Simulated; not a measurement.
# TiB4: what a guessed cell relaxes into, part 2 of 3

Where does this trial cell of TiB4 go when cell and atoms are let free?

DFT PBE, scalar-relativistic, plane waves, PAW.

### Step 3. Rough relaxation on the coarse mesh

input.yaml

```yaml
crystal:
  lattice:
    - [-2.22637193, 2.22637193, 2.22637193]
    - [2.22637193, -2.22637193, 2.22637193]
    - [2.22637193, 2.22637193, -2.22637193]
  atoms:
    - { symbol: Ti, position: [0.0, 0.0, 0.0] }
    - { symbol: B, position: [0.0, 0.0, 0.5] }
    - { symbol: B, position: [0.0, 0.5, 0.0] }
    - { symbol: B, position: [0.5, 0.0, 0.0] }
    - { symbol: B, position: [0.5, 0.5, 0.5] }
basis:
  ecutwfc: 420
kpoints:
  mp_grid: { grid: [6, 6, 6] }
hamiltonian:
  xc: pbe
scf:
  occupations: { method: gaussian, width: 0.1 }
  lower_state_search: "off"
output:
  forces: true
  stress: true
  eigenvalues: true
relax:
  adjacent_minimum: "off"
  f_tol: 0.04
  max_steps: 70
  cell: { stress_tol: 0.4 }
```

The run is started by

```sh
$ dft run input.yaml --threads 1 --pin off --max-ram 2560MiB --backend cpu --events-out ev --progress --plain --runs-dir out
```

The log of the run:

```text
Warning: RAYON_NUM_THREADS=1 ignored (pool sized by the plan → 1); use --threads N
Engine: dft, aarch64-unknown-linux-gnu
Pseudopotentials: kind: paw
Pseudopotential: Ti, paw, valence charge 12, recommended cutoff 420 eV (normal), Ti.paw
Pseudopotential: B, paw, valence charge 3, recommended cutoff 420 eV (normal), B.paw
Functional definition: PBE
  parameter kappa = 0.804
  parameter beta = 0.06672455060314922
  exchange = pbe_x(kappa = kappa, mu = beta*pi^2/3)
  correlation = pbe_c(beta = beta)
Crystal: 5 atoms, lattice volume = 44.142 Å³
Basis set: ecut = 420 eV, 887 PW (Γ), exchange–correlation on 54×54×54 points (8 copies of the dense FFT grid, shifted against one another)
Bands: 17, of which v1, the nominal top of the filled ones, is band 12 counted from 1 (11 counted from 0)
Symmetry: 48 space group operations
Space group: Im-3m (ITA 229), of the structure as read, at distance tolerance 3.5e-5 Å
k-points: 16 of 216
Non-local potential: Ti, projectors of the file, l = 0: 3, l = 1: 2, l = 2: 3, l = 3: 1
Non-local potential: B, projectors of the file, l = 0: 2, l = 1: 2, l = 2: 1
PAW form: soft (Blöchl's): semilocal exchange-correlation on the pseudo side does not see the compensation charge
PAW one-centre angular grid: Ti, 590 points (default); XC on 64 Gauss nodes
PAW one-centre angular grid: B, 110 points (default); XC on 64 Gauss nodes
Initial density: superposition of atomic densities (neutral atoms: chi_scale 0, normalization atom), corrected by the library's trained network
Initial wavefunctions: pseudopotential atomic-orbital guess
Functional: x = pbe(κ = 0.804, μ = 0.2195149727645171), c = pbe(β = 0.06672455060314922)
SCF iter   1: F=—  HF=-3113.472127 eV  |F-HF|=—  |Δ(HF+E_count)|=         —  Δρ=9.20e-3  dr2=5.81e-2  ethr=1.77e-3  ⟨swp⟩=4.7  Hψ=1368  notcnv=0
preconditioner: auto → Kerker (q_TF=auto, 2.465 Å⁻¹)  [metal: Δε(μ)=0.041 eV  Ē_g=7.489 eV  σ=0.100 eV  W_gap=0.22  n_scr=12 (ndim 8)  ℏωp=22.4 eV  f_vac=0.000  D(μ)=3.59/eV (n_scr^D=42)]
SCF iter   2: F=—  HF=-3113.464547 eV  |F-HF|=—  |Δ(HF+E_count)|=   7.58e-3  Δρ=4.88e-3  dr2=1.72e-2  ethr=2.42e-4  ⟨swp⟩=1.1  Hψ=401  notcnv=0
SCF iter   3: F=—  HF=-3113.461455 eV  |F-HF|=—  |Δ(HF+E_count)|=   3.09e-3  Δρ=4.26e-4  dr2=9.44e-5  ethr=7.18e-5  ⟨swp⟩=2.1  Hψ=359  notcnv=0
SCF iter   4: F=—  HF=-3113.461447 eV  |F-HF|=—  |Δ(HF+E_count)|=   8.47e-6  Δρ=1.41e-4  dr2=7.39e-6  ethr=3.93e-7  ⟨swp⟩=2.3  Hψ=403  notcnv=0
SCF iter   5: F=—  HF=-3113.461449 eV  |F-HF|=—  |Δ(HF+E_count)|=   2.35e-6  Δρ=2.90e-5  dr2=4.11e-7  ethr=3.08e-8  ⟨swp⟩=2.8  Hψ=420  notcnv=0
SCF iter   6: F=-3113.461449 eV  HF=-3113.461449 eV  |F-HF|=2.17e-9  |Δ(HF+E_count)|=   1.15e-7  Δρ=4.55e-6  dr2=8.97e-9  ethr=4.17e-10  ⟨swp⟩=5.9  Hψ=1169  notcnv=0
SCF 1 converged in 6 iterations: F = -3113.461449 eV  dr2 = 8.97e-9
relax step   1: F+E_penalty+E_count = -3113.46144944 eV  Δ(F+E_penalty+E_count) = +0.000e0 eV  max|allowed force component| = 1.505e-30 eV/Å  Δτ_max = 0.0000 Å  P = +56.056 GPa  Ω = 44.142 Å³  (6 SCF iters, dr2 threshold 1.00e-7 eV, accepted)
Crystal: 5 atoms, lattice volume = 50.384 Å³
Basis set: ecut = 420 eV, 959 PW (Γ), exchange–correlation on 54×54×54 points (8 copies of the dense FFT grid, shifted against one another)
Initial density: handed on by an earlier stage of this run
Initial wavefunctions: those handed on with the density
iter 1 solved again at ethr=1.81e-3 eV; its pass at ethr=3.10e-3 eV (dr2=4.35e-1 eV) is discarded
SCF iter   1: F=—  HF=-3115.090739 eV  |F-HF|=—  |Δ(HF+E_count)|=         —  Δρ=2.15e-2  dr2=4.27e-1  ethr=1.81e-3  ⟨swp⟩=1.0  Hψ=1692  notcnv=0
preconditioner: auto → Kerker (q_TF=auto, 2.411 Å⁻¹)  [metal: Δε(μ)=0.048 eV  Ē_g=6.999 eV  σ=0.100 eV  W_gap=0.26  n_scr=12 (ndim 8)  ℏωp=20.9 eV  f_vac=0.000  D(μ)=2.80/eV (n_scr^D=18)]
SCF iter   2: F=—  HF=-3115.019742 eV  |F-HF|=—  |Δ(HF+E_count)|=   7.10e-2  Δρ=7.27e-3  dr2=3.82e-2  ethr=1.78e-3  ⟨swp⟩=2.4  Hψ=452  notcnv=0
SCF iter   3: F=—  HF=-3115.014137 eV  |F-HF|=—  |Δ(HF+E_count)|=   5.60e-3  Δρ=4.69e-3  dr2=1.46e-2  ethr=1.59e-4  ⟨swp⟩=1.1  Hψ=307  notcnv=0
SCF iter   4: F=—  HF=-3115.013231 eV  |F-HF|=—  |Δ(HF+E_count)|=   9.06e-4  Δρ=9.74e-4  dr2=4.67e-4  ethr=6.08e-5  ⟨swp⟩=2.9  Hψ=442  notcnv=0
SCF iter   5: F=—  HF=-3115.013543 eV  |F-HF|=—  |Δ(HF+E_count)|=   3.13e-4  Δρ=1.46e-4  dr2=6.40e-6  ethr=1.95e-6  ⟨swp⟩=2.1  Hψ=394  notcnv=0
SCF iter   6: F=-3115.013558 eV  HF=-3115.013558 eV  |F-HF|=3.62e-7  |Δ(HF+E_count)|=   1.42e-5  Δρ=2.53e-5  dr2=1.99e-7  ethr=2.08e-9  ⟨swp⟩=6.7  Hψ=1354  notcnv=0
SCF 2 converged in 6 iterations: F = -3115.013558 eV  dr2 = 1.99e-7
relax step   2: F+E_penalty+E_count = -3115.01355807 eV  Δ(F+E_penalty+E_count) = -1.552e0 eV  max|allowed force component| = 4.585e-31 eV/Å  Δτ_max = 0.0000 Å  P = +25.669 GPa  Ω = 50.384 Å³  energy of the carried Pulay correction = -7.904e-3 eV  (6 SCF iters, dr2 threshold 5.00e-7 eV, accepted)
Crystal: 5 atoms, lattice volume = 57.191 Å³
Basis set: ecut = 420 eV, 1061 PW (Γ), exchange–correlation on 54×54×54 points (8 copies of the dense FFT grid, shifted against one another)
iter 1 solved again at ethr=1.41e-3 eV; its pass at ethr=3.10e-3 eV (dr2=3.38e-1 eV) is discarded
SCF iter   1: F=—  HF=-3115.664259 eV  |F-HF|=—  |Δ(HF+E_count)|=         —  Δρ=1.76e-2  dr2=3.33e-1  ethr=1.41e-3  ⟨swp⟩=1.0  Hψ=1712  notcnv=0
preconditioner: auto → none  [insulator: Δε(μ)=0.104 eV  Ē_g=6.480 eV  σ=0.100 eV  W_gap=0.51  n_scr=12 (ndim 8)  ℏωp=19.6 eV  f_vac=0.000  D(μ)=3.10/eV (n_scr^D=18)  ε∞_Penn≈10.2]
SCF iter   2: F=—  HF=-3115.603458 eV  |F-HF|=—  |Δ(HF+E_count)|=   6.08e-2  Δρ=4.48e-3  dr2=1.79e-2  ethr=1.39e-3  ⟨swp⟩=2.1  Hψ=417  notcnv=0
SCF iter   3: F=—  HF=-3115.602348 eV  |F-HF|=—  |Δ(HF+E_count)|=   1.11e-3  Δρ=1.17e-3  dr2=5.53e-4  ethr=7.47e-5  ⟨swp⟩=2.4  Hψ=466  notcnv=0
SCF iter   4: F=—  HF=-3115.602665 eV  |F-HF|=—  |Δ(HF+E_count)|=   3.17e-4  Δρ=1.57e-4  dr2=1.60e-5  ethr=2.30e-6  ⟨swp⟩=2.1  Hψ=396  notcnv=0
SCF iter   5: F=—  HF=-3115.602696 eV  |F-HF|=—  |Δ(HF+E_count)|=   3.06e-5  Δρ=1.94e-5  dr2=1.58e-7  ethr=6.67e-8  ⟨swp⟩=2.7  Hψ=449  notcnv=0
SCF iter   6: F=-3115.602696 eV  HF=-3115.602696 eV  |F-HF|=6.64e-9  |Δ(HF+E_count)|=   5.49e-9  Δρ=4.25e-6  dr2=1.13e-8  ethr=6.59e-10  ⟨swp⟩=3.4  Hψ=1097  notcnv=0
the search or the solves at the SCF's close seem to have found levels that the self-consistency loop had missed (the run counts 2). By its estimate they hold under 1e-12 electrons; where the run keeps them, the occupations were computed again with them
SCF 3 converged in 6 iterations: F = -3115.602696 eV  dr2 = 1.13e-8
relax step   3: F+E_penalty+E_count = -3115.60269570 eV  Δ(F+E_penalty+E_count) = -5.891e-1 eV  max|allowed force component| = 2.498e-30 eV/Å  Δτ_max = 0.0000 Å  P = +4.266 GPa  Ω = 57.191 Å³  energy of the carried Pulay correction = -1.542e-2 eV  (6 SCF iters, dr2 threshold 5.00e-7 eV, accepted)
Crystal: 5 atoms, lattice volume = 58.773 Å³
Basis set: ecut = 420 eV, 1157 PW (Γ), exchange–correlation on 54×54×54 points (8 copies of the dense FFT grid, shifted against one another)
iter 1 solved again at ethr=5.48e-5 eV; its pass at ethr=3.10e-3 eV (dr2=1.32e-2 eV) is discarded
SCF iter   1: F=—  HF=-3115.627506 eV  |F-HF|=—  |Δ(HF+E_count)|=         —  Δρ=3.38e-3  dr2=1.27e-2  ethr=5.48e-5  ⟨swp⟩=1.0  Hψ=1645  notcnv=0
preconditioner: auto → Kerker (q_TF=auto, 2.350 Å⁻¹)  [metal: Δε(μ)=0.094 eV  Ē_g=6.335 eV  σ=0.100 eV  W_gap=0.44  n_scr=12 (ndim 8)  ℏωp=19.4 eV  f_vac=0.000  D(μ)=3.82/eV (n_scr^D=42)]
SCF iter   2: F=—  HF=-3115.625409 eV  |F-HF|=—  |Δ(HF+E_count)|=   2.10e-3  Δρ=1.28e-3  dr2=1.28e-3  ethr=5.28e-5  ⟨swp⟩=2.2  Hψ=434  notcnv=0
SCF iter   3: F=—  HF=-3115.625189 eV  |F-HF|=—  |Δ(HF+E_count)|=   2.20e-4  Δρ=7.57e-4  dr2=6.43e-4  ethr=5.32e-6  ⟨swp⟩=1.9  Hψ=312  notcnv=0
SCF iter   4: F=—  HF=-3115.625087 eV  |F-HF|=—  |Δ(HF+E_count)|=   1.02e-4  Δρ=1.84e-4  dr2=1.77e-5  ethr=2.68e-6  ⟨swp⟩=2.4  Hψ=390  notcnv=0
SCF iter   5: F=—  HF=-3115.625135 eV  |F-HF|=—  |Δ(HF+E_count)|=   4.78e-5  Δρ=2.98e-5  dr2=4.72e-7  ethr=2.08e-9  ⟨swp⟩=3.9  Hψ=1320  notcnv=0
SCF iter   6: F=-3115.625136 eV  HF=-3115.625136 eV  |F-HF|=1.99e-8  |Δ(HF+E_count)|=   5.10e-7  Δρ=4.80e-6  dr2=9.43e-9  ethr=1.97e-9  ⟨swp⟩=2.0  Hψ=921  notcnv=0
SCF 4 converged in 6 iterations: F = -3115.625136 eV  dr2 = 9.43e-9
relax step   4: F+E_penalty+E_count = -3115.62513570 eV  Δ(F+E_penalty+E_count) = -2.244e-2 eV  max|allowed force component| = 8.638e-30 eV/Å  Δτ_max = 0.0000 Å  P = +0.672 GPa  Ω = 58.773 Å³  energy of the carried Pulay correction = -1.703e-2 eV  (6 SCF iters, dr2 threshold 5.00e-7 eV, accepted)
Crystal: 5 atoms, lattice volume = 59.089 Å³
iter 1 solved again at ethr=2.13e-6 eV; its pass at ethr=3.10e-3 eV (dr2=5.12e-4 eV) is discarded
SCF iter   1: F=—  HF=-3115.625539 eV  |F-HF|=—  |Δ(HF+E_count)|=         —  Δρ=6.57e-4  dr2=4.78e-4  ethr=2.13e-6  ⟨swp⟩=2.2  Hψ=1458  notcnv=0
preconditioner: auto → Kerker (q_TF=auto, 2.348 Å⁻¹)  [metal: Δε(μ)=0.012 eV  Ē_g=6.316 eV  σ=0.100 eV  W_gap=0.07  n_scr=12 (ndim 8)  ℏωp=19.3 eV  f_vac=0.000  D(μ)=3.98/eV (n_scr^D=42)]
SCF iter   2: F=—  HF=-3115.625491 eV  |F-HF|=—  |Δ(HF+E_count)|=   4.76e-5  Δρ=2.53e-4  dr2=4.88e-5  ethr=1.99e-6  ⟨swp⟩=2.2  Hψ=361  notcnv=0
SCF iter   3: F=—  HF=-3115.625483 eV  |F-HF|=—  |Δ(HF+E_count)|=   8.42e-6  Δρ=1.48e-4  dr2=2.46e-5  ethr=2.03e-7  ⟨swp⟩=2.1  Hψ=340  notcnv=0
SCF iter   4: F=—  HF=-3115.625479 eV  |F-HF|=—  |Δ(HF+E_count)|=   3.91e-6  Δρ=3.40e-5  dr2=5.64e-7  ethr=1.03e-7  ⟨swp⟩=2.5  Hψ=394  notcnv=0
SCF iter   5: F=-3115.625480 eV  HF=-3115.625480 eV  |F-HF|=1.75e-8  |Δ(HF+E_count)|=   5.43e-7  Δρ=4.93e-6  dr2=9.93e-9  ethr=2.08e-9  ⟨swp⟩=5.1  Hψ=1138  notcnv=0
SCF 5 converged in 5 iterations: F = -3115.625480 eV  dr2 = 9.93e-9
relax step   5: F+E_penalty+E_count = -3115.62547959 eV  Δ(F+E_penalty+E_count) = -3.439e-4 eV  max|allowed force component| = 4.635e-31 eV/Å  Δτ_max = 0.0000 Å  P = -0.003 GPa  Ω = 59.089 Å³  energy of the carried Pulay correction = -1.735e-2 eV  (5 SCF iters, dr2 threshold 5.00e-7 eV, accepted)
Basis set: ecut = 420 eV, 1157 PW (Γ), exchange–correlation on 60×60×60 points (8 copies of the dense FFT grid, shifted against one another)
Initial wavefunctions: pseudopotential atomic-orbital guess (no wavefunctions were taken with the density)
iter 1 solved again at ethr=3.58e-7 eV; its pass at ethr=3.10e-3 eV (dr2=8.58e-5 eV) is discarded
SCF iter   1: F=—  HF=-3115.680481 eV  |F-HF|=—  |Δ(HF+E_count)|=         —  Δρ=9.46e-4  dr2=6.40e-5  ethr=3.58e-7  ⟨swp⟩=2.9  Hψ=1851  notcnv=0
preconditioner: auto → Kerker (q_TF=auto, 2.348 Å⁻¹)  [metal: Δε(μ)=0.011 eV  Ē_g=6.313 eV  σ=0.100 eV  W_gap=0.06  n_scr=12 (ndim 8)  ℏωp=19.3 eV  f_vac=0.000  D(μ)=4.01/eV (n_scr^D=42)]
SCF iter   2: F=—  HF=-3115.680915 eV  |F-HF|=—  |Δ(HF+E_count)|=   4.35e-4  Δρ=5.14e-4  dr2=3.35e-5  ethr=2.67e-7  ⟨swp⟩=2.0  Hψ=464  notcnv=0
SCF iter   3: F=—  HF=-3115.681098 eV  |F-HF|=—  |Δ(HF+E_count)|=   1.83e-4  Δρ=1.60e-4  dr2=1.65e-5  ethr=1.39e-7  ⟨swp⟩=2.0  Hψ=405  notcnv=0
SCF iter   4: F=—  HF=-3115.681094 eV  |F-HF|=—  |Δ(HF+E_count)|=   4.47e-6  Δρ=3.68e-5  dr2=3.35e-7  ethr=6.87e-8  ⟨swp⟩=2.7  Hψ=437  notcnv=0
SCF iter   5: F=—  HF=-3115.681098 eV  |F-HF|=—  |Δ(HF+E_count)|=   4.02e-6  Δρ=2.53e-6  dr2=3.56e-9  ethr=1.40e-9  ⟨swp⟩=2.0  Hψ=404  notcnv=0
SCF iter   6: F=-3115.681098 eV  HF=-3115.681098 eV  |F-HF|=1.03e-10  |Δ(HF+E_count)|=  5.20e-10  Δρ=8.12e-7  dr2=4.43e-10  ethr=1.33e-11  ⟨swp⟩=3.4  Hψ=748  notcnv=0
SCF 6 converged in 6 iterations: F = -3115.681098 eV  dr2 = 4.43e-10
relax step   6: F+E_penalty+E_count = -3115.68109759 eV  Δ(F+E_penalty+E_count) = -5.562e-2 eV  max|allowed force component| = 4.174e-31 eV/Å  Δτ_max = 0.0000 Å  P = +1.044 GPa  Ω = 59.089 Å³  stress off target by 1.04e0 GPa  SCF on the basis re-selected at this cell (its energy is not comparable with the rows above)  (6 SCF iters)
basis re-selected at this cell: Δ(F+E_penalty+E_count) = -5.562e-2 eV, ΔP = +1.047 GPa vs the last step (what re-selecting the basis moved, of the pressure what is left beyond the Pulay correction that the steps carried, after the strain that the cell walked since its last selection, with what the two solves' SCF thresholds leave and, on support functions, any second-order correction that the steps lacked; it is no measure of the basis error at this ecutwfc). The dense FFT grid was sized anew with the basis: this SCF ran on 30×30×30 points, the steps before it on 27×27×27, so part of this shift can come from that change (see relax.cell in the input reference). This SCF's stress stands 1.04e0 GPa from its target on what of the cell is left free (relax.cell.stress_tol is 4.00e-1 GPa) and its largest allowed force component is 4.17e-31 eV/Å (relax.f_tol is 4.00e-2 eV/Å): not within both, so this SCF does not close the relaxation
Crystal: 5 atoms, lattice volume = 59.583 Å³
iter 1 solved again at ethr=5.18e-6 eV; its pass at ethr=3.10e-3 eV (dr2=1.24e-3 eV) is discarded
SCF iter   1: F=—  HF=-3115.682626 eV  |F-HF|=—  |Δ(HF+E_count)|=         —  Δρ=9.99e-4  dr2=1.13e-3  ethr=5.18e-6  ⟨swp⟩=1.0  Hψ=1396  notcnv=0
preconditioner: auto → Kerker (q_TF=auto, 2.345 Å⁻¹)  [metal: Δε(μ)=0.016 eV  Ē_g=6.285 eV  σ=0.100 eV  W_gap=0.09  n_scr=12 (ndim 8)  ℏωp=19.2 eV  f_vac=0.000  D(μ)=4.06/eV (n_scr^D=42)]
SCF iter   2: F=—  HF=-3115.682449 eV  |F-HF|=—  |Δ(HF+E_count)|=   1.77e-4  Δρ=3.89e-4  dr2=1.16e-4  ethr=4.71e-6  ⟨swp⟩=2.2  Hψ=359  notcnv=0
SCF iter   3: F=—  HF=-3115.682441 eV  |F-HF|=—  |Δ(HF+E_count)|=   7.99e-6  Δρ=2.27e-4  dr2=6.07e-5  ethr=4.85e-7  ⟨swp⟩=2.1  Hψ=340  notcnv=0
SCF iter   4: F=—  HF=-3115.682431 eV  |F-HF|=—  |Δ(HF+E_count)|=   1.00e-5  Δρ=5.79e-5  dr2=1.83e-6  ethr=2.53e-7  ⟨swp⟩=2.4  Hψ=390  notcnv=0
SCF iter   5: F=-3115.682433 eV  HF=-3115.682433 eV  |F-HF|=5.06e-8  |Δ(HF+E_count)|=   1.30e-6  Δρ=8.43e-6  dr2=3.87e-8  ethr=2.08e-9  ⟨swp⟩=5.2  Hψ=1217  notcnv=0
SCF 7 converged in 5 iterations: F = -3115.682433 eV  dr2 = 3.87e-8
relax step   7: F+E_penalty+E_count = -3115.68243268 eV  Δ(F+E_penalty+E_count) = -1.335e-3 eV  max|allowed force component| = 8.398e-31 eV/Å  Δτ_max = 0.0000 Å  P = +0.086 GPa  Ω = 59.583 Å³  energy of the carried Pulay correction = -3.970e-4 eV  (5 SCF iters, dr2 threshold 5.00e-7 eV, accepted)
iter 1 solved again at ethr=3.95e-8 eV; its pass at ethr=3.10e-3 eV (dr2=9.47e-6 eV) is discarded
SCF iter   1: F=—  HF=-3115.682753 eV  |F-HF|=—  |Δ(HF+E_count)|=         —  Δρ=9.61e-5  dr2=1.63e-7  ethr=3.95e-8  ⟨swp⟩=2.9  Hψ=1909  notcnv=0
preconditioner: auto → Kerker (q_TF=auto, 2.345 Å⁻¹)  [metal: Δε(μ)=0.018 eV  Ē_g=6.282 eV  σ=0.100 eV  W_gap=0.10  n_scr=12 (ndim 8)  ℏωp=19.2 eV  f_vac=0.000  D(μ)=4.09/eV (n_scr^D=42)]
SCF iter   2: F=—  HF=-3115.682795 eV  |F-HF|=—  |Δ(HF+E_count)|=   4.23e-5  Δρ=4.88e-5  dr2=4.74e-8  ethr=6.81e-10  ⟨swp⟩=2.4  Hψ=455  notcnv=0
SCF iter   3: F=—  HF=-3115.682807 eV  |F-HF|=—  |Δ(HF+E_count)|=   1.12e-5  Δρ=6.34e-6  dr2=1.57e-8  ethr=1.98e-10  ⟨swp⟩=2.1  Hψ=397  notcnv=0
SCF iter   4: F=-3115.682807 eV  HF=-3115.682807 eV  |F-HF|=1.60e-8  |Δ(HF+E_count)|=   8.66e-8  Δρ=2.18e-6  dr2=1.28e-9  ethr=1.33e-11  ⟨swp⟩=2.9  Hψ=999  notcnv=0
SCF 8 converged in 4 iterations: F = -3115.682807 eV  dr2 = 1.28e-9
relax step   8: F+E_penalty+E_count = -3115.68280662 eV  Δ(F+E_penalty+E_count) = -3.739e-4 eV  max|allowed force component| = 1.180e-30 eV/Å  Δτ_max = 0.0000 Å  P = +0.082 GPa  Ω = 59.583 Å³  stress off target by 8.17e-2 GPa  SCF on the basis re-selected at this cell (its energy is not comparable with the rows above)  (4 SCF iters)
basis re-selected at this cell: Δ(F+E_penalty+E_count) = -3.739e-4 eV, ΔP = -0.004 GPa vs the last step (what re-selecting the basis moved, of the pressure what is left beyond the Pulay correction that the steps carried, after the strain that the cell walked since its last selection, with what the two solves' SCF thresholds leave and, on support functions, any second-order correction that the steps lacked; it is no measure of the basis error at this ecutwfc). This SCF's stress stands 8.17e-2 GPa from its target on what of the cell is left free (relax.cell.stress_tol is 4.00e-1 GPa) and its largest allowed force component is 1.18e-30 eV/Å (relax.f_tol is 4.00e-2 eV/Å): within both
SCF converged after 4 iterations
Free energy (F): -3115.682807 eV
Harris-Foulkes:  -3115.682807 eV  (|F-HF|=1.60e-8)
Internal energy: -3115.662335 eV  (E = F + TS)
E sigma→0 (E₀):  -3115.672571 eV
Entropy (-TS):   -0.020472 eV (-4.094 meV/atom)
Fermi energy:    6.455107 eV
--- Per-component energies (eV) ---
  E_band       = -187.555843
  E_kinetic    = 440.703840
  E_local      = -1362.216564  (includes V_loc(G=0)·N_el)
  E_nonlocal   = 60.270084
  E_hartree    = 559.745055
  E_xc         = -217.381131
  E_vxc        = -263.310432  (∫ρ·V_xc dr)
  E_paw        = -1362.210382  (= ΣΔE_a)
  E_vpaw       = -182.493529  (= ΣTr[D̂ρ^β])
  E_aug_tail   = 0.000101  (compensation charges beyond the density's cutoff)
  E_ewald      = -1234.573338
  E_smearing   = -0.020472  (= −TS)
  E_closure    = -0.000000  (closes the sum)
  Σ components = -3115.682807   (vs F -3115.682807, Δ=0.00e0)
--- Forces (eV/Å), atoms counted from 1 ---
  atom   1  Ti    -0.00000000    -0.00000000     0.00000000
  atom   2  B      0.00000000     0.00000000    -0.00000000
  atom   3  B      0.00000000    -0.00000000     0.00000000
  atom   4  B      0.00000000    -0.00000000    -0.00000000
  atom   5  B      0.00000000     0.00000000     0.00000000
  max |Σ_I F_I| component: 1.13e-30 eV/Å
--- Stress (GPa, compression-positive) ---
        0.081721      -0.000000      -0.000000
        0.000000       0.081721      -0.000000
        0.000000      -0.000000       0.081721
  P = ⅓ Tr σ = 0.0817 GPa (0.817 kbar)
--- Band table (eV; the first three rows and the last of 16) ---
  k-point 0: bands = ["-47.9257", "-24.3727", "-24.3727", "-24.3727", "-3.0789", "3.5533", "3.5533", "3.5533", "6.1905", "6.1905", "6.1905", "6.2800", "6.2800", "6.2800", "8.7562", "8.7562", "13.5250"]
  k-point 1: bands = ["-47.9258", "-24.3735", "-24.3725", "-24.3723", "-2.7691", "2.8103", "3.0545", "3.5938", "5.6427", "5.9957", "6.2354", "6.2515", "6.3776", "7.1538", "8.9827", "9.5565", "12.6020"]
  k-point 2: bands = ["-47.9259", "-24.3751", "-24.3722", "-24.3717", "-1.8739", "1.2324", "2.4343", "3.7021", "4.6684", "5.6712", "6.1112", "6.5538", "6.6925", "9.0186", "9.1065", "10.3850", "11.8370"]
  k-point 15: bands = ["-47.9263", "-24.3719", "-24.3719", "-24.3719", "1.5321", "1.5321", "1.5321", "2.4505", "2.4505", "3.1204", "5.2530", "5.2530", "5.2530", "9.9925", "11.8503", "11.8503", "12.3300"]
--- Relaxed structure (6 steps of the walk, 6 accepted, 2 SCFs on fresh bases) ---
  F+E_penalty+E_count = -3115.68280662 eV   max|allowed force component| = 1.180e-30 eV/Å   (the final SCF, on the basis selected at the relaxed cell)
  cell:  # Å, volume = 59.5833 Å³
    - [-2.4604896713378843, 2.4604896713378843, 2.4604896713378843]
    - [2.4604896713378843, -2.4604896713378843, 2.4604896713378843]
    - [2.4604896713378843, 2.4604896713378843, -2.4604896713378843]
  atoms:
    - { symbol: Ti, position: [-7.839543737422242e-36, -1.0002176492564584e-35, -4.145046114028654e-36] }
    - { symbol: B, position: [0.0, 0.0, 0.5] }
    - { symbol: B, position: [0.0, 0.5, 0.0] }
    - { symbol: B, position: [0.5, 0.0, 0.0] }
    - { symbol: B, position: [0.5, 0.5, 0.5] }
```

Wall time 9.4 s (1 thread of Arm Neoverse V1, shared host); peak memory 0.32 GiB.

The steps of the relaxation:

| step | E - E(step 1) (eV/cell) | largest force component (eV/Å) | pressure (GPa) | volume (Å³) |
| --- | --- | --- | --- | --- |
| 1 | 0.0000 | 0.0000 | 56.06 | 44.14 |
| 2 | -1.5521 | 0.0000 | 25.67 | 50.38 |
| 3 | -2.1412 | 0.0000 | 4.27 | 57.19 |
| 4 | -2.1637 | 0.0000 | 0.67 | 58.77 |
| 5 | -2.1640 | 0.0000 | 0.00 | 59.09 |
| 6 | -2.2196 | 0.0000 | 1.04 | 59.09 |
| 7 | -2.2210 | 0.0000 | 0.09 | 59.58 |
| 8 | -2.2214 | 0.0000 | 0.08 | 59.58 |

Step 1 is the start. Steps 6, 8 each repeat the geometry before them on a plane-wave basis chosen anew, so the energy can jump there without any move.

Lengths and angles in the start's conventional setting:

|  | before | after | change |
| --- | --- | --- | --- |
| a (Å) | 4.453 | 4.921 | +10.5 % |
| b (Å) | 4.453 | 4.921 | +10.5 % |
| c (Å) | 4.453 | 4.921 | +10.5 % |
| volume (Å³/atom) | 8.83 | 11.92 | +35.0 % |
| shortest distance (Å) | 1.928 | 2.131 | +10.5 % |
| space group (0.01 Å) | Im-3m | Im-3m | same |

Forces and stress were held to the start's 48 operations: a distortion of lower symmetry was not tested.

[end of part 2 of 3]
